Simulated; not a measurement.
# WBrF4: a trial structure relaxed

Aim: relax a trial structure of WBrF4 and see where it ends.

Computed with an electronic-structure code (DFT PBE, scalar-relativistic, plane waves, PAW, unless a step's input says otherwise).

1 further run of the same task is left out (it didn't finish). Runs told in other sessions of the task aren't counted.

**1. The structure to begin with**

The structure is orthorhombic, space group Cmmm (No. 65). Conventional cell: a = 7.212 Å, b = 7.237 Å, c = 3.339 Å, α = 90.00°, β = 90.00°, γ = 90.00°. Around W (site symmetry mmm) lie 6 F at 2.22 to 2.27 Å. Br (site symmetry mmm) has 6 F at 2.14 Å in its first shell of neighbours. Around F (site symmetry 2mm) lie 1 Br at 2.14 Å and 2 W at 2.22 Å. Around F (site symmetry m2m) lie 2 Br at 2.14 Å and 1 W at 2.27 Å.

Coordinates:

```
W Br F
1.0
     3.60622   -3.61857    0.00000
     3.60622    3.61857    0.00000
     0.00000    0.00000    3.33860
W Br F
1 1 4
Direct
  0.00000 0.00000 0.00000
  0.50000 0.50000 0.50000
  0.20337 0.20337 0.50000
  0.79663 0.79663 0.50000
  0.68597 0.31403 0.00000
  0.31403 0.68597 0.00000
```

The cell is invented: species swapped into a database cell of TiSnO4 (Cmmm, No. 65), with Br on the Ti sites, W on the Sn sites and F on the O sites. Its size is a rough estimate.

**2. A first look at the guess**

The input, input.yaml:

```yaml
crystal:
  lattice:
    - [3.60621958, -3.6185735, 0.0]
    - [3.60621958, 3.6185735, 0.0]
    - [0.0, 0.0, 3.33859813]
  atoms:
    - { symbol: W, position: [0.0, 0.0, 0.0] }
    - { symbol: Br, position: [0.5, 0.5, 0.5] }
    - { symbol: F, position: [0.20336799, 0.20336799, 0.5] }
    - { symbol: F, position: [0.79663201, 0.79663201, 0.5] }
    - { symbol: F, position: [0.685968, 0.314032, 0.0] }
    - { symbol: F, position: [0.314032, 0.685968, 0.0] }
basis:
  ecutwfc: 420
kpoints:
  mp_grid: { grid: [4, 4, 6] }
hamiltonian:
  xc: pbe
scf:
  occupations: { method: gaussian, width: 0.1 }
  lower_state_search: "off"
output:
  forces: true
  stress: true
  eigenvalues: true
```

Command:

```sh
$ dft run input.yaml --threads 1 --pin off --max-ram 2560MiB --backend cpu --events-out ev --progress --plain --runs-dir out
```

Log, cut to the lines that bear on the results:

```text
[...]
SCF converged after 11 iterations
Free energy (F): -16391.696635 eV
[...]
E sigma→0 (E₀):  -16391.672974 eV
Entropy (-TS):   -0.047321 eV (-7.887 meV/atom)
Fermi energy:    7.943311 eV
[...]
--- Forces (eV/Å), atoms counted from 1 ---
  atom   1  W      0.00000000     0.00000000     0.00000000
  atom   2  Br    -0.00000000     0.00000000     0.00000000
  atom   3  F     -4.71871239     0.00000000     0.00000000
  atom   4  F      4.71871239     0.00000000     0.00000000
  atom   5  F      0.00000000    -5.02114566     0.00000000
  atom   6  F      0.00000000     5.02114566     0.00000000
[...]
--- Stress (GPa, compression-positive) ---
       29.041187       0.000000       0.000000
        0.000000       0.702679       0.000000
        0.000000       0.000000      10.115887
  P = ⅓ Tr σ = 13.2866 GPa (132.866 kbar)
--- Band table (eV; the first three rows and the last of 28) ---
[...]
```

Run time: 7 s. Hardware: 1 thread of AMD EPYC (Zen 3), shared host; peak memory 0.39 GiB.

Read-out: pressure 13.3 GPa, largest force 5.02 eV/Å, gap on this mesh none (metal). A guess like this is first relaxed loosely on the coarse mesh.

**3. Rough relaxation on the coarse mesh**

input.yaml, as its differences from that of step 2:

```diff
@@ -25 +25,6 @@
   eigenvalues: true
+relax:
+  adjacent_minimum: "off"
+  f_tol: 0.04
+  max_steps: 70
+  cell: { stress_tol: 0.4 }
```

Command:

```sh
$ dft run input.yaml --threads 1 --pin off --max-ram 2560MiB --backend cpu --events-out ev --progress --plain --runs-dir out
```

Log:

```text
Warning: RAYON_NUM_THREADS=1 ignored (pool sized by the plan → 1); use --threads N
Engine: dft, x86_64-unknown-linux-gnu
Pseudopotentials: kind: paw
Pseudopotential: W, paw, valence charge 14, recommended cutoff 420 eV (normal), W.paw
Pseudopotential: Br, paw, valence charge 7, recommended cutoff 420 eV (normal), Br.paw
Pseudopotential: F, paw, valence charge 7, recommended cutoff 420 eV (normal), F.paw
Functional definition: PBE
  parameter kappa = 0.804
  parameter beta = 0.06672455060314922
  exchange = pbe_x(kappa = kappa, mu = beta*pi^2/3)
  correlation = pbe_c(beta = beta)
Crystal: 6 atoms, lattice volume = 87.133 Å³
Basis set: ecut = 420 eV, 1687 PW (Γ), exchange–correlation on 72×72×48 points (8 copies of the dense FFT grid, shifted against one another)
Bands: 31, of which v1, the nominal top of the filled ones, is band 25 counted from 1 (24 counted from 0)
Symmetry: 8 space group operations
Space group: Cmmm (ITA 65), of the structure as read, at distance tolerance 4.4e-5 Å
k-points: 28 of 96
Non-local potential: W, projectors of the file, l = 0: 3, l = 1: 2, l = 2: 2, l = 3: 1
Non-local potential: Br, projectors of the file, l = 0: 2, l = 1: 2, l = 2: 2
Non-local potential: F, projectors of the file, l = 0: 2, l = 1: 2, l = 2: 1
PAW form: soft (Blöchl's): semilocal exchange-correlation on the pseudo side does not see the compensation charge
PAW one-centre angular grid: W, 590 points (default); XC on 64 Gauss nodes
PAW one-centre angular grid: Br, 110 points (default); XC on 64 Gauss nodes
PAW one-centre angular grid: F, 110 points (default); XC on 64 Gauss nodes
Initial density: superposition of atomic densities (neutral atoms: chi_scale 0, normalization atom), corrected by the library's trained network
Initial wavefunctions: pseudopotential atomic-orbital guess
Functional: x = pbe(κ = 0.804, μ = 0.2195149727645171), c = pbe(β = 0.06672455060314922)
SCF iter   1: F=—  HF=-16391.928889 eV  |F-HF|=—  |Δ(HF+E_count)|=         —  Δρ=4.34e-2  dr2=4.73e0  ethr=1.77e-3  ⟨swp⟩=5.9  Hψ=3898  notcnv=0
preconditioner: auto → LDOS  [metal: Δε(μ)=0.059 eV  Ē_g=12.317 eV  σ=0.100 eV  W_gap=0.31  n_scr=22 (ndim 8)  ℏωp=25.5 eV  f_vac=0.100  D(μ)=7.72/eV (n_scr^D=96)  β→1.0]
SCF iter   2: F=—  HF=-16392.048471 eV  |F-HF|=—  |Δ(HF+E_count)|=   1.20e-1  Δρ=5.58e-2  dr2=5.91e0  ethr=1.77e-3  ⟨swp⟩=2.6  Hψ=1732  notcnv=0  defer=26
SCF iter   3: F=—  HF=-16391.759353 eV  |F-HF|=—  |Δ(HF+E_count)|=   2.89e-1  Δρ=2.58e-2  dr2=1.17e0  ethr=1.77e-3  ⟨swp⟩=2.0  Hψ=945  notcnv=0  defer=26
SCF iter   4: F=—  HF=-16391.701332 eV  |F-HF|=—  |Δ(HF+E_count)|=   5.80e-2  Δρ=5.49e-3  dr2=2.90e-2  ethr=1.77e-3  ⟨swp⟩=1.8  Hψ=926  notcnv=0  defer=23
SCF iter   5: F=—  HF=-16391.698014 eV  |F-HF|=—  |Δ(HF+E_count)|=   3.32e-3  Δρ=2.50e-3  dr2=8.36e-3  ethr=5.92e-5  ⟨swp⟩=1.8  Hψ=1024  notcnv=0  defer=24
SCF iter   6: F=—  HF=-16391.697086 eV  |F-HF|=—  |Δ(HF+E_count)|=   9.28e-4  Δρ=1.57e-3  dr2=2.51e-3  ethr=1.71e-5  ⟨swp⟩=1.9  Hψ=1009  notcnv=0  defer=24
SCF iter   7: F=—  HF=-16391.696786 eV  |F-HF|=—  |Δ(HF+E_count)|=   3.00e-4  Δρ=8.14e-4  dr2=7.57e-4  ethr=5.11e-6  ⟨swp⟩=1.9  Hψ=1038  notcnv=0  defer=24
SCF iter   8: F=—  HF=-16391.696735 eV  |F-HF|=—  |Δ(HF+E_count)|=   5.08e-5  Δρ=1.97e-4  dr2=3.34e-5  ethr=1.55e-6  ⟨swp⟩=1.4  Hψ=896  notcnv=0  defer=24
SCF iter   9: F=—  HF=-16391.696635 eV  |F-HF|=—  |Δ(HF+E_count)|=   1.01e-4  Δρ=7.67e-5  dr2=4.36e-6  ethr=6.81e-8  ⟨swp⟩=2.1  Hψ=1255  notcnv=0  defer=24
SCF iter  10: F=—  HF=-16391.696635 eV  |F-HF|=—  |Δ(HF+E_count)|=   2.47e-7  Δρ=2.13e-5  dr2=3.42e-7  ethr=8.90e-9  ⟨swp⟩=2.3  Hψ=1287  notcnv=0  defer=24
SCF iter  11: F=-16391.696635 eV  HF=-16391.696635 eV  |F-HF|=1.80e-8  |Δ(HF+E_count)|=   4.26e-8  Δρ=6.45e-6  dr2=3.26e-8  ethr=2.04e-10  ⟨swp⟩=8.4  Hψ=3711  notcnv=0
SCF 1 converged in 11 iterations: F = -16391.696635 eV  dr2 = 3.26e-8
relax step   1: F+E_penalty+E_count = -16391.69663451 eV  Δ(F+E_penalty+E_count) = +0.000e0 eV  max|allowed force component| = 5.021e0 eV/Å  Δτ_max = 0.0000 Å  P = +13.287 GPa  Ω = 87.133 Å³  (11 SCF iters, dr2 threshold 1.00e-7 eV, accepted)
[... from here on, the SCF cycles and remarks between the steps are left out ...]
relax step   2: F+E_penalty+E_count = -16395.41471173 eV  Δ(F+E_penalty+E_count) = -3.718e0 eV  max|allowed force component| = 5.008e0 eV/Å  Δτ_max = 0.1996 Å  P = +6.135 GPa  Ω = 90.877 Å³  energy of the carried Pulay correction = -1.276e-2 eV  (13 SCF iters, dr2 threshold 6.00e-7 eV, accepted)
relax step   3: F+E_penalty+E_count = -16397.64495373 eV  Δ(F+E_penalty+E_count) = -2.230e0 eV  max|allowed force component| = 2.832e0 eV/Å  Δτ_max = 0.1952 Å  P = +10.831 GPa  Ω = 91.625 Å³  energy of the carried Pulay correction = -1.524e-2 eV  (13 SCF iters, dr2 threshold 6.00e-7 eV, accepted)
relax step   4: F+E_penalty+E_count = -16398.79337271 eV  Δ(F+E_penalty+E_count) = -1.148e0 eV  max|allowed force component| = 2.495e0 eV/Å  Δτ_max = 0.1950 Å  P = +13.851 GPa  Ω = 98.337 Å³  energy of the carried Pulay correction = -3.665e-2 eV  (12 SCF iters, dr2 threshold 6.00e-7 eV, accepted)
relax step   5: F+E_penalty+E_count = -16399.35259601 eV  Δ(F+E_penalty+E_count) = -5.592e-1 eV  max|allowed force component| = 1.228e0 eV/Å  Δτ_max = 0.0414 Å  P = +2.344 GPa  Ω = 104.646 Å³  energy of the carried Pulay correction = -5.541e-2 eV  (8 SCF iters, dr2 threshold 6.00e-7 eV, accepted)
relax step   6: F+E_penalty+E_count = -16399.57385790 eV  Δ(F+E_penalty+E_count) = -2.213e-1 eV  max|allowed force component| = 3.768e-1 eV/Å  Δτ_max = 0.1002 Å  P = +1.385 GPa  Ω = 110.360 Å³  energy of the carried Pulay correction = -7.139e-2 eV  (11 SCF iters, dr2 threshold 6.00e-7 eV, accepted)
relax step   7: F+E_penalty+E_count = -16399.58284373 eV  Δ(F+E_penalty+E_count) = -8.986e-3 eV  max|allowed force component| = 6.323e-2 eV/Å  Δτ_max = 0.0188 Å  P = -0.241 GPa  Ω = 111.373 Å³  energy of the carried Pulay correction = -7.413e-2 eV  (7 SCF iters, dr2 threshold 6.00e-7 eV, accepted)
relax step   8: F+E_penalty+E_count = -16399.58534121 eV  Δ(F+E_penalty+E_count) = -2.497e-3 eV  max|allowed force component| = 9.344e-3 eV/Å  Δτ_max = 0.0019 Å  P = +0.091 GPa  Ω = 110.985 Å³  energy of the carried Pulay correction = -7.308e-2 eV  (5 SCF iters, dr2 threshold 6.00e-7 eV, accepted)
relax step   9: F+E_penalty+E_count = -16400.04466759 eV  Δ(F+E_penalty+E_count) = -4.593e-1 eV  max|allowed force component| = 1.532e-2 eV/Å  Δτ_max = 0.0000 Å  P = +5.525 GPa  Ω = 110.985 Å³  stress off target by 7.93e0 GPa  SCF on the basis re-selected at this cell (its energy is not comparable with the rows above)  (9 SCF iters)
relax step  10: F+E_penalty+E_count = -16400.27485937 eV  Δ(F+E_penalty+E_count) = -2.302e-1 eV  max|allowed force component| = 3.162e-1 eV/Å  Δτ_max = 0.0622 Å  P = +3.882 GPa  Ω = 118.187 Å³  energy of the carried Pulay correction = -2.664e-2 eV  (8 SCF iters, dr2 threshold 6.00e-7 eV, accepted)
relax step  11: F+E_penalty+E_count = -16400.37154494 eV  Δ(F+E_penalty+E_count) = -9.669e-2 eV  max|allowed force component| = 4.654e-2 eV/Å  Δτ_max = 0.0519 Å  P = +0.695 GPa  Ω = 127.402 Å³  energy of the carried Pulay correction = -8.058e-2 eV  (9 SCF iters, dr2 threshold 6.00e-7 eV, accepted)
relax step  12: F+E_penalty+E_count = -16400.36316158 eV  Δ(F+E_penalty+E_count) = +8.383e-3 eV  max|allowed force component| = 7.698e-2 eV/Å  Δτ_max = 0.0197 Å  P = +0.023 GPa  Ω = 130.172 Å³  energy of the carried Pulay correction = -9.672e-2 eV  (7 SCF iters, dr2 threshold 6.00e-7 eV, accepted)
relax step  13: F+E_penalty+E_count = -16400.36543613 eV  Δ(F+E_penalty+E_count) = -2.275e-3 eV  max|allowed force component| = 4.432e-3 eV/Å  Δτ_max = 0.0032 Å  P = -0.018 GPa  Ω = 129.845 Å³  energy of the carried Pulay correction = -9.483e-2 eV  (5 SCF iters, dr2 threshold 3.70e-7 eV, accepted)
relax step  14: F+E_penalty+E_count = -16400.53706472 eV  Δ(F+E_penalty+E_count) = -1.716e-1 eV  max|allowed force component| = 7.298e-3 eV/Å  Δτ_max = 0.0000 Å  P = +1.457 GPa  Ω = 129.845 Å³  stress off target by 2.31e0 GPa  SCF on the basis re-selected at this cell (its energy is not comparable with the rows above)  (9 SCF iters)
relax step  15: F+E_penalty+E_count = -16400.57897141 eV  Δ(F+E_penalty+E_count) = -4.191e-2 eV  max|allowed force component| = 2.919e-2 eV/Å  Δτ_max = 0.0320 Å  P = +0.883 GPa  Ω = 135.359 Å³  energy of the carried Pulay correction = -1.584e-2 eV  (7 SCF iters, dr2 threshold 6.00e-7 eV, accepted)
relax step  16: F+E_penalty+E_count = -16400.57480880 eV  Δ(F+E_penalty+E_count) = +4.163e-3 eV  max|allowed force component| = 1.321e-1 eV/Å  Δτ_max = 0.0531 Å  P = +0.244 GPa  Ω = 144.296 Å³  energy of the carried Pulay correction = -5.604e-2 eV  (8 SCF iters, dr2 threshold 6.00e-7 eV, accepted)
relax step  17: F+E_penalty+E_count = -16400.57469931 eV  Δ(F+E_penalty+E_count) = +1.095e-4 eV  max|allowed force component| = 5.572e-3 eV/Å  Δτ_max = 0.0011 Å  P = -0.012 GPa  Ω = 144.447 Å³  energy of the carried Pulay correction = -5.681e-2 eV  (6 SCF iters, dr2 threshold 6.00e-7 eV, accepted)
relax step  18: F+E_penalty+E_count = -16400.65267159 eV  Δ(F+E_penalty+E_count) = -7.797e-2 eV  max|allowed force component| = 3.634e-3 eV/Å  Δτ_max = 0.0000 Å  P = +0.387 GPa  Ω = 144.447 Å³  stress off target by 7.50e-1 GPa  SCF on the basis re-selected at this cell (its energy is not comparable with the rows above)  (9 SCF iters)
relax step  19: F+E_penalty+E_count = -16400.65370877 eV  Δ(F+E_penalty+E_count) = -1.037e-3 eV  max|allowed force component| = 3.587e-2 eV/Å  Δτ_max = 0.0120 Å  P = +0.337 GPa  Ω = 146.741 Å³  energy of the carried Pulay correction = -5.369e-3 eV  (8 SCF iters, dr2 threshold 6.00e-7 eV, accepted)
relax step  20: F+E_penalty+E_count = -16400.64944135 eV  Δ(F+E_penalty+E_count) = +4.267e-3 eV  max|allowed force component| = 1.784e-2 eV/Å  Δτ_max = 0.0267 Å  P = +0.122 GPa  Ω = 151.769 Å³  energy of the carried Pulay correction = -1.983e-2 eV  (8 SCF iters, dr2 threshold 6.00e-7 eV, accepted)
relax step  21: F+E_penalty+E_count = -16400.64536121 eV  Δ(F+E_penalty+E_count) = +4.080e-3 eV  max|allowed force component| = 2.831e-2 eV/Å  Δτ_max = 0.0167 Å  P = +0.023 GPa  Ω = 153.587 Å³  energy of the carried Pulay correction = -2.608e-2 eV  (10 SCF iters, accepted)
relax step  22: F+E_penalty+E_count = -16400.67729129 eV  Δ(F+E_penalty+E_count) = -3.193e-2 eV  max|allowed force component| = 2.954e-2 eV/Å  Δτ_max = 0.0000 Å  P = +0.147 GPa  Ω = 153.587 Å³  stress off target by 4.17e-1 GPa  SCF on the basis re-selected at this cell (its energy is not comparable with the rows above)  (9 SCF iters)
relax step  23: F+E_penalty+E_count = -16400.67432195 eV  Δ(F+E_penalty+E_count) = +2.969e-3 eV  max|allowed force component| = 7.051e-2 eV/Å  Δτ_max = 0.0173 Å  P = +0.120 GPa  Ω = 156.265 Å³  energy of the carried Pulay correction = -5.830e-3 eV  (8 SCF iters, dr2 threshold 4.34e-7 eV, accepted)
relax step  24: F+E_penalty+E_count = -16400.67125052 eV  Δ(F+E_penalty+E_count) = +3.071e-3 eV  max|allowed force component| = 2.514e-2 eV/Å  Δτ_max = 0.0117 Å  P = +0.078 GPa  Ω = 157.931 Å³  energy of the carried Pulay correction = -9.908e-3 eV  (8 SCF iters, dr2 threshold 3.11e-7 eV, accepted)
relax step  25: F+E_penalty+E_count = -16400.68224407 eV  Δ(F+E_penalty+E_count) = -1.099e-2 eV  max|allowed force component| = 2.576e-2 eV/Å  Δτ_max = 0.0000 Å  P = +0.119 GPa  Ω = 157.931 Å³  stress off target by 1.96e-1 GPa  SCF on the basis re-selected at this cell (its energy is not comparable with the rows above)  (6 SCF iters)
basis re-selected at this cell: Δ(F+E_penalty+E_count) = -1.099e-2 eV, ΔP = +0.040 GPa vs the last step (what re-selecting the basis moved, of the pressure what is left beyond the Pulay correction that the steps carried, after the strain that the cell walked since its last selection, with what the two solves' SCF thresholds leave and, on support functions, any second-order correction that the steps lacked; it is no measure of the basis error at this ecutwfc). This SCF's stress stands 1.96e-1 GPa from its target on what of the cell is left free (relax.cell.stress_tol is 4.00e-1 GPa) and its largest allowed force component is 2.58e-2 eV/Å (relax.f_tol is 4.00e-2 eV/Å): within both
SCF converged after 6 iterations
Free energy (F): -16400.682244 eV
Harris-Foulkes:  -16400.682244 eV  (|F-HF|=1.32e-9)
Internal energy: -16400.638598 eV  (E = F + TS)
E sigma→0 (E₀):  -16400.660421 eV
Entropy (-TS):   -0.043646 eV (-7.274 meV/atom)
Fermi energy:    0.947414 eV
--- Per-component energies (eV) ---
  E_band       = -748.529285
  E_kinetic    = 1398.457615
  E_local      = -7261.285102  (includes V_loc(G=0)·N_el)
  E_nonlocal   = 362.944736
  E_hartree    = 2945.911983
  E_xc         = -842.959616
  E_vxc        = -741.145160  (∫ρ·V_xc dr)
  E_paw        = -11610.079792  (= ΣΔE_a)
  E_vpaw       = -399.334084  (= ΣTr[D̂ρ^β])
  E_aug_tail   = 0.008143  (compensation charges beyond the density's cutoff)
  E_ewald      = -1393.636565
  E_smearing   = -0.043646  (= −TS)
  E_closure    = 0.000000  (closes the sum)
  Σ components = -16400.682244   (vs F -16400.682244, Δ=0.00e0)
--- Forces (eV/Å), atoms counted from 1 ---
  atom   1  W      0.00000000    -0.00000000     0.00000000
  atom   2  Br     0.00000000     0.00000000     0.00000000
  atom   3  F      0.02576291     0.00000000    -0.00000000
  atom   4  F     -0.02576291    -0.00000000     0.00000000
  atom   5  F      0.00000000     0.01808751     0.00000000
  atom   6  F      0.00000000    -0.01808751     0.00000000
  max |Σ_I F_I| component: 3.47e-18 eV/Å
--- Stress (GPa, compression-positive) ---
        0.101525       0.000000      -0.000000
        0.000000       0.196220       0.000000
       -0.000000       0.000000       0.057918
  P = ⅓ Tr σ = 0.1186 GPa (1.186 kbar)
--- Band table (eV; the first three rows and the last of 28) ---
  k-point 0: bands = ["-75.5423", "-40.5679", "-39.6513", "-39.2919", "-25.1162", "-24.5140", "-24.1409", "-23.5127", "-12.0129", "-8.1369", "-7.8932", "-7.3654", "-6.7279", "-6.0965", "-5.8188", "-5.6969", "-5.0327", "-4.8489", "-4.8030", "-4.7129", "-4.5231", "0.1843", "0.2272", "0.7577", "1.4293", "1.9443", "1.9956", "4.3996", "5.1556", "6.1063", "7.5953"]
[... 3 lines left out ...]
--- Relaxed structure (20 steps of the walk, 20 accepted, 5 SCFs on fresh bases) ---
  F+E_penalty+E_count = -16400.68224407 eV   max|allowed force component| = 2.576e-2 eV/Å   (the final SCF, on the basis selected at the relaxed cell)
  cell:  # Å, volume = 157.9307 Å³
    - [4.636559905082082, -5.106160610650423, 0.0]
    - [4.636559905082082, 5.106160610650423, 0.0]
    - [0.0, 0.0, 3.3353873100231093]
  atoms:
    - { symbol: W, position: [-1.7566896617122614e-18, 2.0083702485965987e-19, 0.0] }
    - { symbol: Br, position: [0.5, 0.5, 0.5] }
    - { symbol: F, position: [0.12761821362354697, 0.12761821362354697, 0.5] }
    - { symbol: F, position: [0.872381786376453, 0.872381786376453, 0.5] }
    - { symbol: F, position: [0.8212637261918996, 0.17873627380810064, 0.0] }
    - { symbol: F, position: [0.17873627380810064, 0.8212637261918996, 0.0] }
```

It took 4 min on 1 thread of AMD EPYC (Zen 3), shared host; peak memory 0.48 GiB.

Step by step:

| step | energy from step 1 (eV/cell) | largest force component (eV/Å) | pressure (GPa) | volume (Å³) |
| --- | --- | --- | --- | --- |
| 1 | 0.0000 | 5.0211 | 13.29 | 87.13 |
| 2 | -3.7181 | 5.0084 | 6.13 | 90.88 |
| 3 | -5.9483 | 2.8325 | 10.83 | 91.63 |
| 4 | -7.0967 | 2.4955 | 13.85 | 98.34 |
| 5 | -7.6560 | 1.2279 | 2.34 | 104.65 |
| 6 | -7.8772 | 0.3768 | 1.38 | 110.36 |
| 7 | -7.8862 | 0.0632 | -0.24 | 111.37 |
| 8 | -7.8887 | 0.0093 | 0.09 | 110.98 |
| 9 | -8.3480 | 0.0153 | 5.52 | 110.98 |
| 10 | -8.5782 | 0.3162 | 3.88 | 118.19 |
| 11 | -8.6749 | 0.0465 | 0.70 | 127.40 |
| 12 | -8.6665 | 0.0770 | 0.02 | 130.17 |
| 13 | -8.6688 | 0.0044 | -0.02 | 129.85 |
| 14 | -8.8404 | 0.0073 | 1.46 | 129.85 |
| 15 | -8.8823 | 0.0292 | 0.88 | 135.36 |
| 16 | -8.8782 | 0.1321 | 0.24 | 144.30 |
| 17 | -8.8781 | 0.0056 | -0.01 | 144.45 |
| 18 | -8.9560 | 0.0036 | 0.39 | 144.45 |
| 19 | -8.9571 | 0.0359 | 0.34 | 146.74 |
| 20 | -8.9528 | 0.0178 | 0.12 | 151.77 |
| 21 | -8.9487 | 0.0283 | 0.02 | 153.59 |
| 22 | -8.9807 | 0.0295 | 0.15 | 153.59 |
| 23 | -8.9777 | 0.0705 | 0.12 | 156.27 |
| 24 | -8.9746 | 0.0251 | 0.08 | 157.93 |
| 25 | -8.9856 | 0.0258 | 0.12 | 157.93 |

Step 1 is the start. Steps 9, 14, 18, 22, 25 each repeat the geometry before them on a plane-wave basis chosen anew, so the energy can jump there without any move. The walk judges its steps with a correction for the finite basis (Pulay term) that this column leaves out, so accepted steps can climb here and lower ones be refused.

Lengths and angles in the start's conventional setting:

|  | before | after | change |
| --- | --- | --- | --- |
| a (Å) | 7.212 | 9.273 | +28.6 % |
| b (Å) | 7.237 | 10.212 | +41.1 % |
| c (Å) | 3.339 | 3.335 | -0.1 % |
| volume (Å³/atom) | 14.52 | 26.32 | +81.3 % |
| shortest distance (Å) | 2.139 | 1.825 | -14.7 % |
| space group (0.01 Å) | Cmmm | Cmmm | same |

The end holds layers, chains or molecules that no bond joins, and this functional has no dispersion term, so the space between them comes out too large.

Forces and stress were held to the start's 8 operations: a distortion of lower symmetry was not tested.

(Continued in part 2 of 3.)
